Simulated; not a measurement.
# SnH2 (triplet): correlated methods under varied settings at scale of all distances = 1.000

What do other methods and options give for SnH2 (triplet) at this geometry, and how long do they take?

Method: the settings change from run to run; program: unnamed code, Gaussian basis.

15 further runs of the same task are left out: 7 that didn't finish, 8 set aside as unsound or not needed.

## 1. The system

The geometry derives from a PBE0/def2-TZVP stationary point (not a proven minimum). All distances are scaled together. No spin-orbit coupling is included. Elements past krypton take def2 core potentials.

3 atoms, charge 0, spin multiplicity 3.

Atoms are counted from 1 here; the program's logs count them from 0.

Bond lengths: Sn1–H2 1.715 Å, Sn1–H3 1.715 Å. Angles: H2–Sn1–H3 119.7°.

## 2. BCCD(T) on ROHF/def2-TZVP

The input, in.yaml:

```yaml
crystal:
  periodic: [false, false, false]
  atoms:
    - {symbol: Sn, position_ang: [0.000000, -0.014391, 0.000000]}
    - {symbol: H, position_ang: [0.000000, 0.847453, -1.482753]}
    - {symbol: H, position_ang: [0.000000, 0.847453, 1.482753]}
basis:
  gaussian: {orbitals: def2-TZVP, point_charges: [{charge: -1.00, position_ang: [4.395, 0.823, 0.164]}]}
magnetization: {spin_polarized: false, initial_magnetization: 2}
correlation: {method: bccd_t, electrons: outside_noble_gas}
scf: {lower_state_search: off}
```

The run is started by

```bash
> dft run in.yaml --threads 1 --pin off --events-out ev --progress --plain --max-ram 2393MiB
```

Output, cut to the lines that bear on the results:

```text
Functional definition: HF
  name "HF"
  cite "Fock, Z. Phys. 61, 126 (1930) doi:10.1007/BF01340294"
  parent pbe
[...]
582 factors; integrals over basis functions are off by at most 5.7e-4 eV
[...]
mean field -5835.60094483 eV, -214.4543792102 hartree, gradient 1.4e-6 eV, S^2 2.000000; 0 other end points of the search recorded, 0 dependent functions left out
9 core orbitals not correlated: weight in the atoms' cores, before any rotation towards them, 0.999 or more for the frozen orbitals, at most 0.001 for the correlated occupied ones
reference -5835.60094483 eV, -214.4543792102 hartree; 4, 2 occupied and 49, 51 virtual orbitals, 582 factors
second order -1.99951872 eV of doubles, -0.02758669 eV of singles
cycle   1  -2.42167734 eV  change   -3.9e-1 eV  update   5.5e-2
[...]
cycle  10  -2.58696138 eV  change   -6.0e-6 eV  update   4.4e-6
perturbative correction -0.06787296 eV, -0.0024942854 hartree
Total energy: -5838.25577918 eV, -214.5519425728 hartree
Checks for a lower state left out: stability, starts, cluster_reference, orbital_swaps, neighbouring_geometries, increment
```

Wall time 1.5 s (1 thread of Arm Neoverse V2, shared host).

From the report: correlation -2.6548 eV; largest double amplitude 0.04.

## 3. CASCI(2,3)/def2-SVP

The input, in.yaml:

```yaml
crystal:
  periodic: [false, false, false]
  atoms:
    - {symbol: Sn, position_ang: [0.000000, -0.014391, 0.000000]}
    - {symbol: H, position_ang: [0.000000, 0.847453, -1.482753]}
    - {symbol: H, position_ang: [0.000000, 0.847453, 1.482753]}
basis:
  gaussian: {orbitals: def2-SVP}
magnetization: {spin_polarized: false, initial_magnetization: 2}
correlation: {active_space: {window: {electrons: 2, orbitals: 3}, fixed_orbitals: true}}
scf: {lower_state_search: full}
```

Same command.

Output:

```text
Functional definition: HF
  name "HF"
  cite "Fock, Z. Phys. 61, 126 (1930) doi:10.1007/BF01340294"
  parent pbe
  exchange = exact_x
  correlation = 0
444 factors; integrals over basis functions are off by at most 5.0e-4 eV
mean field evaluation 1: about -5834.7824 eV, gradient 6.7e0 eV
mean field evaluation 2: about -5834.7868 eV, gradient 6.7e0 eV
mean field evaluation 4: about -5835.3176 eV, gradient 8.8e-1 eV
mean field evaluation 8: about -5835.3252 eV, gradient 1.9e-3 eV
mean field evaluation 16: about -5822.6976 eV, gradient 2.5e1 eV
mean field evaluation 32: about -5835.3079 eV, gradient 7.7e-1 eV
mean field evaluation 64: about -5835.3252 eV, gradient 9.3e-6 eV
mean field -5835.32516618 eV, -214.4442445315 hartree, gradient 4.3e-7 eV, S^2 2.000000; 4 other end points of the search recorded, 0 dependent functions left out
reference -5835.32516618 eV, -214.4442445315 hartree; 13, 11 occupied and 23, 25 virtual orbitals, 444 factors
state -5835.32516618 eV, -214.4442445315 hartree
Total energy: -5835.32516618 eV, -214.4442445315 hartree
```

Run time: 0.36 s. Hardware: 1 thread of Arm Neoverse V2, shared host.

From the report: 4 determinants; active occupations 1.00, 1.00, 0.00. With so small a space the active step adds no correlation: the energy is the mean field's.

## 4. HF/def2-TZVP

The input, in.yaml:

```yaml
crystal:
  periodic: [false, false, false]
  atoms:
    - {symbol: Sn, position_ang: [0.000000, -0.014391, 0.000000]}
    - {symbol: H, position_ang: [0.000000, 0.847453, -1.482753]}
    - {symbol: H, position_ang: [0.000000, 0.847453, 1.482753]}
basis:
  gaussian: {orbitals: def2-TZVP}
magnetization: {spin_polarized: false, initial_magnetization: 2}
hamiltonian: {xc: hf, pseudopotentials: {relativity: none}}
scf: {lower_state_search: light}
output: {orbitals: {seedname: orbitals}}
```

Same command.

Output:

```text
Functional definition: HF
  name "HF"
  cite "Fock, Z. Phys. 61, 126 (1930) doi:10.1007/BF01340294"
  parent pbe
  exchange = exact_x
  correlation = 0
616 factors; their error is unknown
mean field evaluation 1: about -5834.5446 eV, gradient 7.8e0 eV
mean field evaluation 2: about -5835.1076 eV, gradient 3.2e0 eV
mean field evaluation 4: about -5835.2013 eV, gradient 2.8e-1 eV
mean field evaluation 8: about -5835.5271 eV, gradient 7.4e-2 eV
mean field -5835.52716441 eV, -214.4516678297 hartree, gradient 4.3e-5 eV, S^2 2.000000; 0 other end points of the search recorded, 0 dependent functions left out
reference -5835.52716441 eV, -214.4516678297 hartree; 13, 11 occupied and 49, 51 virtual orbitals, 616 factors
Total energy: -5835.52716441 eV, -214.4516678297 hartree
```

Run time: 0.24 s. Hardware: 1 thread of Arm Neoverse V2, shared host.

## 5. MRCISD+Q(relaxed)(4,7)/def2-SVP

The input, in.yaml:

```yaml
crystal:
  periodic: [false, false, false]
  atoms:
    - {symbol: Sn, position_ang: [0.000000, -0.014391, 0.000000]}
    - {symbol: H, position_ang: [0.000000, 0.847453, -1.482753]}
    - {symbol: H, position_ang: [0.000000, 0.847453, 1.482753]}
basis:
  gaussian: {orbitals: def2-SVP}
magnetization: {spin_polarized: false, initial_magnetization: 2}
correlation: {method: fic_mrcisd_q_relaxed, electrons: outside_noble_gas, active_space: {window: {electrons: 4, orbitals: 7}}}
scf: {lower_state_search: light}
```

Launched as before.

Output, cut to the lines that bear on the results:

```text
Functional definition: HF
  name "HF"
  cite "Fock, Z. Phys. 61, 126 (1930) doi:10.1007/BF01340294"
  parent pbe
[...]
444 factors; integrals over basis functions are off by at most 5.0e-4 eV
[...]
mean field -5835.32516618 eV, -214.4442445315 hartree, gradient 4.3e-7 eV, S^2 2.000000; 0 other end points of the search recorded, 0 dependent functions left out
reference -5835.32516618 eV, -214.4442445315 hartree; 13, 11 occupied and 23, 25 virtual orbitals, 444 factors
state -5836.10942269 eV, -214.4730654266 hartree
contracted CI cycle   1: correlation -0.00000000 eV, -0.0000000000 hartree, residual 8.30e0 eV
contracted CI cycle   2: correlation -1.37058724 eV, -0.0503681519 hartree, residual 2.28e0 eV
contracted CI cycle   3: correlation -1.47612346 eV, -0.0542465366 hartree, residual 1.09e0 eV
contracted CI cycle   4: correlation -1.49852075 eV, -0.0550696218 hartree, residual 4.94e-1 eV
contracted CI cycle   5: correlation -1.50330415 eV, -0.0552454084 hartree, residual 2.41e-1 eV
contracted CI cycle   6: correlation -1.50433298 eV, -0.0552832175 hartree, residual 1.08e-1 eV
contracted CI cycle   7: correlation -1.50456252 eV, -0.0552916527 hartree, residual 4.73e-2 eV
contracted CI cycle   8: correlation -1.50460672 eV, -0.0552932769 hartree, residual 2.12e-2 eV
contracted CI cycle   9: correlation -1.50461575 eV, -0.0552936090 hartree, residual 9.50e-3 eV
contracted CI cycle  10: correlation -1.50461794 eV, -0.0552936896 hartree, residual 4.92e-3 eV
contracted CI cycle  11: correlation -1.50461851 eV, -0.0552937104 hartree, residual 2.62e-3 eV
contracted CI cycle  12: correlation -1.50461867 eV, -0.0552937162 hartree, residual 1.40e-3 eV
contracted CI cycle  13: correlation -1.50461871 eV, -0.0552937176 hartree, residual 6.10e-4 eV
state -5836.10942269 eV, -214.4730654266 hartree; corrected -5837.68144249 eV, -214.5308360889 hartree
Total energy: -5837.68144249 eV, -214.5308360889 hartree
```

It took 3 s on 1 thread of Arm Neoverse V2, shared host.

From the report: 220 determinants; active occupations 1.96, 1.00, 1.00, 0.03, 0.01, 0.00, 0.00.

## 6. CCSDT(Q)/def2-SVP

The input, in.yaml:

```yaml
crystal:
  periodic: [false, false, false]
  atoms:
    - {symbol: Sn, position_ang: [0.000000, -0.014391, 0.000000]}
    - {symbol: H, position_ang: [0.000000, 0.847453, -1.482753]}
    - {symbol: H, position_ang: [0.000000, 0.847453, 1.482753]}
basis:
  gaussian: {orbitals: def2-SVP}
magnetization: {spin_polarized: true, initial_magnetization: 2}
hamiltonian: {xc: {name: B3LYP}}
correlation: {method: ccsdt_q, electrons: outside_noble_gas}
output: {forces: true}
```

Launched as before.

Output:

```text
Functional definition: B3LYP
  name "B3LYP"
  cite "Stephens, Devlin, Chabalowski & Frisch, J. Phys. Chem. 98, 11623 (1994) doi:10.1021/j100096a001"
  cite "Becke, Phys. Rev. A 38, 3098 (1988) doi:10.1103/PhysRevA.38.3098"
  cite "Lee, Yang & Parr, Phys. Rev. B 37, 785 (1988) doi:10.1103/PhysRevB.37.785"
  cite "Vosko, Wilk & Nusair, Can. J. Phys. 58, 1200 (1980) doi:10.1139/p80-159"
  parameter a0 = 0.2
  parameter ax = 0.72
  parameter ac = 0.81
  exchange = (1 - a0 - ax)*slater_x + ax*b88_x + a0*exact_x
  correlation = (1 - ac)*vwn_rpa_c + ac*lyp_c
764 factors; integrals over basis functions are off by at most 1.4e-7 eV
mean field evaluation 1: about -5863.2502 eV, gradient 5.3e0 eV
mean field evaluation 2: about -5863.2683 eV, gradient 5.3e0 eV
mean field evaluation 4: about -5863.5235 eV, gradient 6.2e-1 eV
mean field evaluation 8: about -5863.5270 eV, gradient 1.3e-2 eV
mean field evaluation 16: about -5863.5270 eV, gradient 3.4e-6 eV
mean field -5863.52700094 eV, -215.4806428434 hartree, gradient 3.4e-6 eV, S^2 2.001587; 0 other end points of the search recorded, 0 dependent functions left out
9 core orbitals not correlated: weight in the atoms' cores, before any rotation towards them, 0.998 or more for the frozen orbitals, at most 0.001 for the correlated occupied ones
reference -5835.00984022 eV, -214.4326565163 hartree; 4, 2 occupied and 23, 25 virtual orbitals, 764 factors
second order -1.83220318 eV of doubles, -0.17936145 eV of singles
cycle   1  -2.36188105 eV  change   -3.5e-1 eV  update   5.3e-2
cycle   2  -2.55860257 eV  change   -2.0e-1 eV  update   2.4e-2
cycle   3  -2.56852034 eV  change   -9.9e-3 eV  update   7.6e-3
cycle   4  -2.57392200 eV  change   -5.4e-3 eV  update   3.7e-3
cycle   5  -2.57323066 eV  change    6.9e-4 eV  update   1.0e-3
cycle   6  -2.57278716 eV  change    4.4e-4 eV  update   4.0e-4
cycle   7  -2.57299682 eV  change   -2.1e-4 eV  update   1.7e-4
cycle   8  -2.57300448 eV  change   -7.7e-6 eV  update   5.2e-5
cycle   9  -2.57297542 eV  change    2.9e-5 eV  update   1.8e-5
cycle  10  -2.57297778 eV  change   -2.4e-6 eV  update   6.3e-6
cycle  11  -2.57298027 eV  change   -2.5e-6 eV  update   2.5e-6
cycle  12  -2.57298007 eV  change    2.0e-7 eV  update   8.0e-7
cycle  13  -2.57297938 eV  change    6.9e-7 eV  update   3.2e-7
cycle  14  -2.57297922 eV  change    1.7e-7 eV  update   1.1e-7
perturbative correction -0.00092041 eV, -0.0000338244 hartree
the calculation of the forces begins
Total energy: -5837.58373984 eV, -214.5272455829 hartree
Atom 0 at     0.000000    -0.014391     0.000000 Å, force    -0.000000    -0.226851    -0.000000 eV/Å
Atom 1 at     0.000000     0.847453    -1.482753 Å, force    -0.000000     0.113426    -0.139745 eV/Å
Atom 2 at     0.000000     0.847453     1.482753 Å, force    -0.000000     0.113426     0.139745 eV/Å
Dipole moment:    -0.000000    -0.054377     0.000000 e Å
```

Wall time 15 s (1 thread of Arm Neoverse V2, shared host); peak memory 0.3 GiB.

From the report: ⟨S²⟩ of the determinant 2.002 (pure triplet: 2.00); correlation -2.5739 eV; T1 0.032; largest double amplitude 0.06. The orbitals are Kohn-Sham ones, so correlation energy and T1 don't compare with those on Hartree-Fock orbitals.

## 7. All runs side by side

Where basis and cores are those of an earlier FCI/def2-SVP run (-5837.6638 eV), and the state is the same kind, the miss against it is given.

```
                                            level         correlated  functions  energy (eV)  from FCI (meV)    time
BCCD(T) on ROHF/def2-TZVP (beside a point charge)  outside noble gas         62   -5838.2558                   1.5 s
                              CASCI(2,3)/def2-SVP                            36   -5835.3252          2338.6  0.36 s
                                     HF/def2-TZVP                            62   -5835.5272                  0.24 s
                  MRCISD+Q(relaxed)(4,7)/def2-SVP  outside noble gas         36   -5837.6814           -17.7     3 s
            CCSDT(Q)/def2-SVP (on B3LYP orbitals)  outside noble gas         36   -5837.5837            80.0    15 s
```

## 8. Outcome

```
quantity                                        value
    runs                                            5
quickest                         HF/def2-TZVP, 0.24 s
 slowest  CCSDT(Q)/def2-SVP (on B3LYP orbitals), 15 s
```

**Reading.** Total energies in different bases, with other cores or another treatment of relativity can't be set against each other. CCSDT(Q)/def2-SVP (on B3LYP orbitals) took 60 times as long as HF/def2-TZVP; the jobs differ in more than the method. Among the correlated runs with a miss given, it spans -18 to +80 meV. Hartree-Fock, CASSCF and CASCI lack dynamic correlation by design. Cores frozen from Kohn-Sham orbitals shift the total energy.
